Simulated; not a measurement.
**C₂H₅NSi: one molecule under many settings**

How do the results and run time of C₂H₅NSi respond when the settings are drawn wide?

Program: an electronic-structure code, Gaussian basis. Level of theory: the settings change from run to run. These are calculated values, not measurements.

## (1) The geometry

The geometry comes from an earlier relaxation with PBE0-D4 in a triple-zeta def2 set; it is a stationary point, not always the lowest conformer.

SMILES `C=C1N[SiH2]1`, 9 atoms, charge 0, spin multiplicity 1.

Atoms are counted from 1 here; the program's logs count them from 0.

Bond lengths: C1–C2 1.326 Å, C1–H5 1.081 Å, C1–H6 1.086 Å, C2–N3 1.400 Å, C2–Si4 1.810 Å, N3–Si4 1.717 Å, N3–H7 1.008 Å, Si4–H8 1.481 Å, Si4–H9 1.479 Å. Angles: C2–C1–H5 120.3°, C2–C1–H6 121.7°, H5–C1–H6 118.0°, C1–C2–N3 136.8°, C1–C2–Si4 159.4°, N3–C2–Si4 63.2°, C2–N3–Si4 70.2°, C2–N3–H7 126.4°, Si4–N3–H7 145.8°, C2–Si4–N3 46.7°, C2–Si4–H8 119.9°, C2–Si4–H9 125.1°, N3–Si4–H8 120.3°, N3–Si4–H9 117.2°, H8–Si4–H9 112.0°.

Coordinates:

```
C    -0.08460    1.27995   -1.10733
C    -0.06191    0.32987   -0.18283
N     0.78261   -0.05480    0.86491
Si   -0.47430   -1.20918    0.67570
H    -0.89732    1.33007   -1.81869
H     0.69640    2.03152   -1.17200
H     1.77840    0.09215    0.91467
H    -0.20036   -2.51293    0.02796
H    -1.45031   -1.33295    1.78043
```

## (2) HSE06/def2-TZVP

Options: charge +1, multiplicity 2, relativity set to none, high accuracy.

File in.yaml:

```yaml
crystal:
  periodic: [false, false, false]
  atoms:
    - {symbol: C, position_ang: [-0.084600, 1.279952, -1.107331]}
    - {symbol: C, position_ang: [-0.061912, 0.329866, -0.182827]}
    - {symbol: N, position_ang: [0.782609, -0.054800, 0.864906]}
    - {symbol: Si, position_ang: [-0.474303, -1.209182, 0.675700]}
    - {symbol: H, position_ang: [-0.897321, 1.330073, -1.818695]}
    - {symbol: H, position_ang: [0.696402, 2.031524, -1.172005]}
    - {symbol: H, position_ang: [1.778404, 0.092151, 0.914667]}
    - {symbol: H, position_ang: [-0.200364, -2.512933, 0.027955]}
    - {symbol: H, position_ang: [-1.450314, -1.332952, 1.780431]}
basis:
  gaussian: {orbitals: def2-TZVP}
total_charge: 1
magnetization: {spin_polarized: true, initial_magnetization: 1}
hamiltonian: {xc: {name: HSE06}, pseudopotentials: {relativity: none}}
accuracy: high
output: {forces: true}
```

Command:

```sh
> dft run in.yaml --threads 2 --pin off --events-out ev --progress --plain --max-ram 4352MiB
```

What it wrote, shortened:

```text
Functional definition: HSE06
  name "HSE06"
  cite "Heyd, Scuseria & Ernzerhof, J. Chem. Phys. 118, 8207 (2003) doi:10.1063/1.1564060"
  cite "Krukau, Vydrov, Izmaylov & Scuseria, J. Chem. Phys. 125, 224106 (2006) doi:10.1063/1.2404663"
  cite "Heyd & Scuseria, J. Chem. Phys. 120, 7274 (2004) doi:10.1063/1.1668634"
  cite "Ernzerhof & Perdew, J. Chem. Phys. 109, 3313 (1998) doi:10.1063/1.476928"
  cite "Perdew, Burke & Ernzerhof, Phys. Rev. Lett. 77, 3865 (1996) doi:10.1103/PhysRevLett.77.3865"
  parent pbe
[...]
  # The whole range is PBE's own exchange, as in plane waves. The composition of these papers is wPBEh.
[...]
2909 factors; integrals over basis functions are off by at most 3.4e-9 eV
103 factors; integrals over basis functions are off by at most 1.8e-9 eV
[...]
mean field -11506.70070349 eV, -422.8634513313 hartree, gradient 4.4e-8 eV, S^2 0.769939; 0 other end points of the search recorded, 0 dependent functions left out
[...]
reference -11506.70070762 eV, -422.8634514832 hartree; 19, 18 occupied and 141, 142 virtual orbitals, 2909 factors
Total energy: -11506.70070762 eV, -422.8634514832 hartree
Atom 0 at    -0.084600     1.279952    -1.107331 Å, force     0.475848     2.039165    -1.611032 eV/Å
Atom 1 at    -0.061912     0.329866    -0.182827 Å, force     0.773946    -2.615968     3.652599 eV/Å
Atom 2 at     0.782609    -0.054800     0.864906 Å, force    -0.219853     1.158154    -2.550015 eV/Å
Atom 3 at    -0.474303    -1.209182     0.675700 Å, force    -1.707997    -1.693093     0.390332 eV/Å
Atom 4 at    -0.897321     1.330073    -1.818695 Å, force    -0.027542    -0.072156    -0.141510 eV/Å
Atom 5 at     0.696402     2.031524    -1.172005 Å, force    -0.047619     0.175435     0.024155 eV/Å
Atom 6 at     1.778404     0.092151     0.914667 Å, force     0.441416     0.450210     0.381551 eV/Å
Atom 7 at    -0.200364    -2.512933     0.027955 Å, force     0.201026     0.255506    -0.050994 eV/Å
Atom 8 at    -1.450314    -1.332952     1.780431 Å, force     0.110773     0.302746    -0.095085 eV/Å
Dipole moment:     0.227209     0.173810    -0.178283 e Å
```

It took 23 s on 2 threads of Arm Neoverse V1, shared host; peak memory 0.88 GiB.

Largest force 4.559 eV/Å, ⟨S²⟩ 0.770.

## (3) LC-wPBE/STO-3G

Set apart from the defaults: a point charge of 1.00 e beside it, relativity set to scalar, high accuracy.

Edit in.yaml of step 2 so:

```diff
@@ -13,6 +13,4 @@
 basis:
-  gaussian: {orbitals: def2-TZVP}
-total_charge: 1
-magnetization: {spin_polarized: true, initial_magnetization: 1}
-hamiltonian: {xc: {name: HSE06}, pseudopotentials: {relativity: none}}
+  gaussian: {orbitals: STO-3G, point_charges: [{charge: 1.00, position_ang: [4.324, -0.672, 0.848]}]}
+hamiltonian: {xc: {name: LC-wPBE}, pseudopotentials: {relativity: scalar}}
 accuracy: high
```

The command is unchanged.

What it wrote, shortened:

```text
Functional definition: LC-wPBE
  name "LC-wPBE"
  cite "Vydrov & Scuseria, J. Chem. Phys. 125, 234109 (2006) doi:10.1063/1.2409292"
  cite "Heyd & Scuseria, J. Chem. Phys. 120, 7274 (2004) doi:10.1063/1.1668634"
  cite "Ernzerhof & Perdew, J. Chem. Phys. 109, 3313 (1998) doi:10.1063/1.476928"
  cite "Perdew, Burke & Ernzerhof, Phys. Rev. Lett. 77, 3865 (1996) doi:10.1103/PhysRevLett.77.3865"
  parent pbe
[...]
592 factors; integrals over basis functions are off by at most 2.5e-8 eV
281 factors; integrals over basis functions are off by at most 1.0e-9 eV
[...]
mean field -11391.83937032 eV, -418.6423751931 hartree, gradient 3.6e-8 eV, S^2 0.000000; 0 other end points of the search recorded, 0 dependent functions left out
[...]
reference -11391.83937032 eV, -418.6423751931 hartree; 19, 19 occupied and 10, 10 virtual orbitals, 592 factors
Total energy: -11391.83937032 eV, -418.6423751931 hartree
Relativity: scalar
Atom 0 at    -0.084600     1.279952    -1.107331 Å, force    -0.032484    -0.426610     0.378523 eV/Å
Atom 1 at    -0.061912     0.329866    -0.182827 Å, force    -0.522676     0.201301    -0.792108 eV/Å
Atom 2 at     0.782609    -0.054800     0.864906 Å, force    -0.224477    -0.487839     0.863210 eV/Å
Atom 3 at    -0.474303    -1.209182     0.675700 Å, force    -1.141089    -0.972945     0.131047 eV/Å
Atom 4 at    -0.897321     1.330073    -1.818695 Å, force    -0.183912     0.118096    -0.279867 eV/Å
Atom 5 at     0.696402     2.031524    -1.172005 Å, force     0.078799     0.179616    -0.054856 eV/Å
Atom 6 at     1.778404     0.092151     0.914667 Å, force     1.232742     0.264565     0.075207 eV/Å
Atom 7 at    -0.200364    -2.512933     0.027955 Å, force    -0.012622     0.955079     0.400865 eV/Å
Atom 8 at    -1.450314    -1.332952     1.780431 Å, force     0.727455     0.158386    -0.713931 eV/Å
Dipole moment:    -0.119685    -0.431682     0.056221 e Å
```

Wall time 2.2 s (2 threads of Arm Neoverse V1, shared host).

Largest force 1.505 eV/Å, dipole 2.17 D.

## (4) LC-wPBE/STO-3G

This run has atoms shaken by 0.08 Å, finite nuclei, the search for lower states set to light.

File in.yaml:

```yaml
crystal:
  periodic: [false, false, false]
  atoms:
    - {symbol: C, position_ang: [-0.004696, 1.338260, -1.121073]}
    - {symbol: C, position_ang: [0.023617, 0.339742, -0.043025]}
    - {symbol: N, position_ang: [0.785292, -0.029001, 0.898336]}
    - {symbol: Si, position_ang: [-0.483195, -1.275928, 0.557072]}
    - {symbol: H, position_ang: [-0.847634, 1.247993, -1.880407]}
    - {symbol: H, position_ang: [0.563890, 2.110233, -1.191713]}
    - {symbol: H, position_ang: [1.900362, 0.065078, 0.940824]}
    - {symbol: H, position_ang: [-0.050894, -2.381568, 0.036204]}
    - {symbol: H, position_ang: [-1.669021, -1.358810, 1.876994]}
basis:
  gaussian: {orbitals: STO-3G, nuclear_model: gaussian}
hamiltonian: {xc: {name: LC-wPBE}}
scf: {lower_state_search: light}
output: {forces: true}
```

The command is unchanged.

What it wrote, shortened:

```text
Functional definition: LC-wPBE
  name "LC-wPBE"
  cite "Vydrov & Scuseria, J. Chem. Phys. 125, 234109 (2006) doi:10.1063/1.2409292"
  cite "Heyd & Scuseria, J. Chem. Phys. 120, 7274 (2004) doi:10.1063/1.1668634"
  cite "Ernzerhof & Perdew, J. Chem. Phys. 109, 3313 (1998) doi:10.1063/1.476928"
  cite "Perdew, Burke & Ernzerhof, Phys. Rev. Lett. 77, 3865 (1996) doi:10.1103/PhysRevLett.77.3865"
  parent pbe
[...]
371 factors; integrals over basis functions are off by at most 3.2e-5 eV
174 factors; integrals over basis functions are off by at most 2.2e-6 eV
[...]
mean field -11374.92621331 eV, -418.0208281371 hartree, gradient 4.4e-5 eV, S^2 0.000000; 0 other end points of the search recorded, 0 dependent functions left out
[...]
reference -11374.92621331 eV, -418.0208281373 hartree; 19, 19 occupied and 10, 10 virtual orbitals, 371 factors
Total energy: -11374.92621331 eV, -418.0208281373 hartree
Atom 0 at    -0.004696     1.338260    -1.121073 Å, force    -6.547601   -10.713318     3.817646 eV/Å
Atom 1 at     0.023617     0.339742    -0.043025 Å, force    -4.958866     7.681497   -12.826249 eV/Å
Atom 2 at     0.785292    -0.029001     0.898336 Å, force     7.436389    -3.830182     7.168661 eV/Å
Atom 3 at    -0.483195    -1.275928     0.557072 Å, force    -3.953481     5.255710     6.697240 eV/Å
Atom 4 at    -0.847634     1.247993    -1.880407 Å, force     1.445241     0.168574     1.430713 eV/Å
Atom 5 at     0.563890     2.110233    -1.191713 Å, force     4.848019     5.917244    -0.248316 eV/Å
Atom 6 at     1.900362     0.065078     0.940824 Å, force    -3.266991    -0.142231    -0.099552 eV/Å
Atom 7 at    -0.050894    -2.381568     0.036204 Å, force     1.583634    -4.359306    -2.173617 eV/Å
Atom 8 at    -1.669021    -1.358810     1.876994 Å, force     3.413656     0.022012    -3.766526 eV/Å
Dipole moment:     0.088989    -0.587495     0.170804 e Å
```

Run time: 0.85 s. Hardware: 2 threads of Arm Neoverse V1, shared host.

Largest force 15.751 eV/Å, dipole 2.97 D.

## (5) wB97/def2-mTZVPP

This run has high accuracy.

File in.yaml:

```yaml
crystal:
  periodic: [false, false, false]
  atoms:
    - {symbol: C, position_ang: [-0.084600, 1.279952, -1.107331]}
    - {symbol: C, position_ang: [-0.061912, 0.329866, -0.182827]}
    - {symbol: N, position_ang: [0.782609, -0.054800, 0.864906]}
    - {symbol: Si, position_ang: [-0.474303, -1.209182, 0.675700]}
    - {symbol: H, position_ang: [-0.897321, 1.330073, -1.818695]}
    - {symbol: H, position_ang: [0.696402, 2.031524, -1.172005]}
    - {symbol: H, position_ang: [1.778404, 0.092151, 0.914667]}
    - {symbol: H, position_ang: [-0.200364, -2.512933, 0.027955]}
    - {symbol: H, position_ang: [-1.450314, -1.332952, 1.780431]}
basis:
  gaussian: {orbitals: def2-mTZVPP}
hamiltonian: {xc: {name: wB97}}
accuracy: high
output: {forces: true}
```

Same command.

What it wrote, shortened:

```text
Functional definition: wB97
  name "wB97"
  cite "Chai & Head-Gordon, J. Chem. Phys. 128, 084106 (2008) doi:10.1063/1.2834918"
  cite "Becke, J. Chem. Phys. 107, 8554 (1997) doi:10.1063/1.475007"
[...]
  # The coefficients of nought are those of the uniform gas.
[...]
      + integral(e_c_pw_opposite_spin*poly(b97_u_opposite, 1, cos1, cos2, cos3, cos4))
2372 factors; integrals over basis functions are off by at most 4.7e-9 eV
577 factors; integrals over basis functions are off by at most 2.0e-9 eV
[...]
mean field -11521.46268083 eV, -423.4059439927 hartree, gradient 8.1e-8 eV, S^2 0.000000; 0 other end points of the search recorded, 0 dependent functions left out
[...]
reference -11521.46267980 eV, -423.4059439546 hartree; 19, 19 occupied and 95, 95 virtual orbitals, 2372 factors
Total energy: -11521.46267980 eV, -423.4059439546 hartree
Atom 0 at    -0.084600     1.279952    -1.107331 Å, force     0.049134     0.029091     0.009766 eV/Å
Atom 1 at    -0.061912     0.329866    -0.182827 Å, force    -0.235066    -0.018795    -0.162701 eV/Å
Atom 2 at     0.782609    -0.054800     0.864906 Å, force     0.289530     0.060356     0.237590 eV/Å
Atom 3 at    -0.474303    -1.209182     0.675700 Å, force    -0.085939    -0.147901     0.030161 eV/Å
Atom 4 at    -0.897321     1.330073    -1.818695 Å, force    -0.055383    -0.010155    -0.046149 eV/Å
Atom 5 at     0.696402     2.031524    -1.172005 Å, force     0.035989     0.027856     0.014191 eV/Å
Atom 6 at     1.778404     0.092151     0.914667 Å, force    -0.025630    -0.032453    -0.031176 eV/Å
Atom 7 at    -0.200364    -2.512933     0.027955 Å, force    -0.020214     0.083531     0.038782 eV/Å
Atom 8 at    -1.450314    -1.332952     1.780431 Å, force     0.047578     0.008470    -0.090463 eV/Å
Dipole moment:     0.115483    -0.312975     0.131606 e Å
```

Wall time 19 s (2 threads of Arm Neoverse V1, shared host); peak memory 0.56 GiB.

Largest force 0.379 eV/Å, dipole 1.72 D.

(Part 1 of 2 ends here.)
